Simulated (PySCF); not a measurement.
# GeTe (SMILES [Ge][Te]): TPSS/def2-TZVP (core potential)

What is the vertical ionisation energy of GeTe at TPSS/def2-TZVP (core potential)? 

The results are computed with PySCF 2.14.0.

1 further run of the same task is left out (set aside as unsound or not needed).

**1. The molecule**

The species is GeTe (2 atoms), meant as a singlet with charge 0. SMILES: `[Ge][Te]`. The bond length is the measured one.

Bond lengths: Ge1–Te2 2.340 Å.

**2. A single-point energy at TPSS/def2-TZVP (core potential)**

File input.py:

```python
from pyscf import gto, dft

system = gto.M(
    atom='''
Ge     0.000000     0.000000     0.000000
Te     0.000000     0.000000     2.340165
''',
    ecp={'Te': 'def2-svp'},
    charge=0,
    verbose=3,
    basis='def2-tzvp',
    max_memory=1860,
)

mf = dft.RKS(system, xc='tpss')
mf.conv_tol = 1e-10
mf.grids.level = 5
mf.kernel()
if not mf.converged:
    mf = mf.newton().run(mf.mo_coeff, mf.mo_occ)

energy = mf.e_tot
print('E = %.10f Eh' % energy)
```

Run with:

```console
OMP_NUM_THREADS=1 python input.py
```

The log of the run:

```text
converged SCF energy = -2344.93304313131
E = -2344.9330431313 Eh
```

It took 18 s on 1 thread of Arm Neoverse V2, shared host; peak memory 0.51 GiB.

**3. The doublet cation at the same level**

File start.xyz:

```xyz
2

Ge     0.000000     0.000000     0.000000
Te     0.000000     0.000000     2.340165
```

File run.py:

```python
from pyscf import gto, dft

mol = gto.M(
    atom='start.xyz',
    charge=1,
    basis='def2-tzvp',
    max_memory=1860,
    spin=1,
    verbose=4,
    ecp={'Te': 'def2-svp'},
)

ks = dft.UKS(mol)
ks.xc = 'tpss'
ks.conv_tol = 1e-10
ks.grids.level = 5
ks.kernel()
if not ks.converged:
    ks = ks.newton().run(ks.mo_coeff, ks.mo_occ)

etot = ks.e_tot
print(f'total energy: {etot:.8f} hartree')
```

Run with:

```console
OMP_NUM_THREADS=1 python run.py
```

The log of the run:

```text
PySCF version 2.14.0

[INPUT] num. atoms = 2
[INPUT] num. electrons = 55
[INPUT] charge = 1
[INPUT] spin (= nelec alpha-beta = 2S) = 1
[INPUT] symmetry False subgroup None
[INPUT] Mole.unit = angstrom
[INPUT] Symbol           X                Y                Z      unit          X                Y                Z       unit  Magmom
[INPUT]  1 Ge     0.000000000000   0.000000000000   0.000000000000 AA    0.000000000000   0.000000000000   0.000000000000 Bohr   0.0
[INPUT]  2 Te     0.000000000000   0.000000000000   2.340165000000 AA    0.000000000000   0.000000000000   4.422270936293 Bohr   0.0

nuclear repulsion = 173.666428643519
number of shells = 32
number of NR pGTOs = 192
number of NR cGTOs = 98
basis = def2-tzvp
ecp = {'Te': 'def2-svp'}

******** <class 'pyscf.dft.uks.UKS'> ********
method = UKS
initial guess = minao
damping factor = 0
level_shift factor = 0
DIIS = <class 'pyscf.scf.diis.CDIIS'>
diis_start_cycle = 1
diis_space = 8
diis_damp = 0
SCF conv_tol = 1e-10
SCF conv_tol_grad = None
SCF max_cycles = 50
direct_scf = True
direct_scf_tol = 1e-13
number electrons alpha = 28  beta = 27
XC library pyscf.dft.libxc version 7.0.0
    S. Lehtola, C. Steigemann, M. J.T. Oliveira, and M. A.L. Marques.,  SoftwareX 7, 1–5 (2018)
XC functionals = tpss
    J. Tao, J. P. Perdew, V. N. Staroverov, and G. E. Scuseria.,  Phys. Rev. Lett. 91, 146401 (2003)
    J. Tao, J. P. Perdew, V. N. Staroverov, and G. E. Scuseria.,  Phys. Rev. Lett. 91, 146401 (2003)
radial grids:
    Treutler-Ahlrichs [JCP 102, 346 (1995); DOI:10.1063/1.469408] (M4) radial grids

becke partition: Becke, JCP 88, 2547 (1988); DOI:10.1063/1.454033
pruning grids: <function nwchem_prune>
grids dens level: 5
symmetrized grids: False
atomic radii adjust function: <function treutler_atomic_radii_adjust>
small_rho_cutoff = 0
Set gradient conv threshold to 1e-05
tot grids = 91560
init E= -2302.89260426038
[... the frontier-level lines of each cycle are left out ...]


cycle= 1 E= -2341.67845220075  delta_E= -38.8  |g|= 2.65  |ddm|= 19.7
cycle= 2 E= -2332.61743893636  delta_E= 9.06  |g|= 5.35  |ddm|= 9.58
cycle= 3 E= -2344.45903708574  delta_E= -11.8  |g|= 0.645  |ddm|= 6.87



cycle= 4 E= -2344.36233802847  delta_E= 0.0967  |g|= 0.552  |ddm|= 1.29
cycle= 5 E= -2344.55974713445  delta_E= -0.197  |g|= 0.174  |ddm|= 1.26
cycle= 6 E= -2344.49377313077  delta_E= 0.066  |g|= 0.329  |ddm|= 1.18
cycle= 7 E= -2344.56989100551  delta_E= -0.0761  |g|= 0.167  |ddm|= 0.231
cycle= 8 E= -2344.58890575067  delta_E= -0.019  |g|= 0.0893  |ddm|= 0.136
cycle= 9 E= -2344.59523849253  delta_E= -0.00633  |g|= 0.0382  |ddm|= 0.0931
cycle= 10 E= -2344.5967039835  delta_E= -0.00147  |g|= 0.00632  |ddm|= 0.0773
cycle= 11 E= -2344.59674106853  delta_E= -3.71e-05  |g|= 0.000869  |ddm|= 0.0115
cycle= 12 E= -2344.59674184054  delta_E= -7.72e-07  |g|= 0.000337  |ddm|= 0.00201
cycle= 13 E= -2344.59674193131  delta_E= -9.08e-08  |g|= 7.86e-05  |ddm|= 0.000638
cycle= 14 E= -2344.59674195006  delta_E= -1.88e-08  |g|= 3.13e-05  |ddm|= 0.000398
cycle= 15 E= -2344.59674195207  delta_E= -2e-09  |g|= 8e-06  |ddm|= 0.000127
cycle= 16 E= -2344.59674195223  delta_E= -1.61e-10  |g|= 2.28e-06  |ddm|= 3.93e-05
cycle= 17 E= -2344.59674195223  delta_E=    0  |g|= 1.72e-06  |ddm|= 7.55e-06
Extra cycle  E= -2344.59674195222  delta_E= 1.18e-11  |g|= 4.39e-06  |ddm|= 7.54e-06
converged SCF energy = -2344.59674195222  <S^2> = 0.75415674  2S+1 = 2.0041524
total energy: -2344.59674195 hartree
```

Run time: 43 s. Hardware: 1 thread of Arm Neoverse V2, shared host; peak memory 0.52 GiB.

**4. What came out**

At TPSS/def2-TZVP (core potential):

| quantity | value |
| --- | --- |
| singlet GeTe: total energy | -2344.93304 Eh |
| singlet GeTe: dipole moment | 1.04 D |
| singlet GeTe: HOMO energy | -6.24 eV |
| singlet GeTe: LUMO energy | -3.21 eV |
| singlet GeTe: HOMO–LUMO gap | 3.04 eV |
| doublet cation: total energy | -2344.59674 Eh |
| doublet cation: HOMO energy (highest over α and β) | -12.35 eV |
| doublet cation: LUMO energy (lowest over α and β) | -12.06 eV |
| doublet cation: ⟨S²⟩ | 0.754 |
| vertical ionisation energy (to the doublet cation) | 9.151 eV |

In words: Removing an electron at fixed nuclei costs 9.15 eV (211 kcal/mol). The negative HOMO energy of the first species, 6.24 eV, lies 2.91 eV below that difference.
